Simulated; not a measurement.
# MoPd under changes of volume

One of the cells (15.434 Å³/atom); the others are scaled copies at fixed shape and fractional positions:

```
Pd Mo
1.0
     2.79390    0.00000    0.00000
    -1.39695    2.41958    0.00000
     0.00000    0.00000    4.56637
Pd Mo
1 1
Direct
  0.33333 0.66667 0.00000
  0.66667 0.33333 0.50000
```

The cell comes from a database or a generator and needn't be the stable form of this composition.

| Item | Value |
| --- | --- |
| Program | unnamed code |
| Functional | HSE06 |
| Potentials or basis | built-in PAW |
| Cutoff | 420 eV (not typed: the program's choice for these potentials) |
| k mesh | 6 × 6 × 4 |
| Occupations | fermi-dirac, width 0.05 eV |
| Spin | no spin polarisation |

| volume (Å³/atom) | energy over the lowest point (meV/atom) | pressure (GPa) |
| --- | --- | --- |
| 14.508 | ? | ? |
| 14.817 | 0.00 | 0.4 |
| 15.126 | 3.99 | -4.5 |
| 15.434 | 16.88 | -8.8 |
| 15.743 | 37.69 | -12.7 |
| 16.052 | 65.61 | -16.1 |
| 16.361 | 99.69 | -19.2 |

What does the run at 14.508 Å³/atom give?

Energy over the lowest point 6.04 meV/atom; pressure 5.9 GPa.

Worked out: A Birch-Murnaghan fit of order 3 (a polynomial in V^(-2/3)) to the other rows has its minimum at 14.84 Å³/atom with B0 = V·E''(V) = 249 GPa and B' = 4.8 at fixed shape and positions, which overstates the stiffness. It gives 6.11 meV/atom at 14.508 Å³/atom, against the run's 6.04, and -dE/dV = 6.0 GPa, against 5.9.

Energies are extrapolated to zero smearing.

Caveats: all runs use coarse meshes; the PAW data sets come from PBE, with cores solved anew for the run's functional, which leaves a small shift of forces and pressure; the thresholds are loose for stress.

Timing: 7 timed runs behind this (HSE06 single point; inputs of 2 atoms) took 8.9 to 10 s of wall time each (median 9.1 s), on one NVIDIA H100 GPU, with 2 threads of AMD EPYC 7R13 (Zen 3). The hosts were shared with other jobs. The program was a development build.
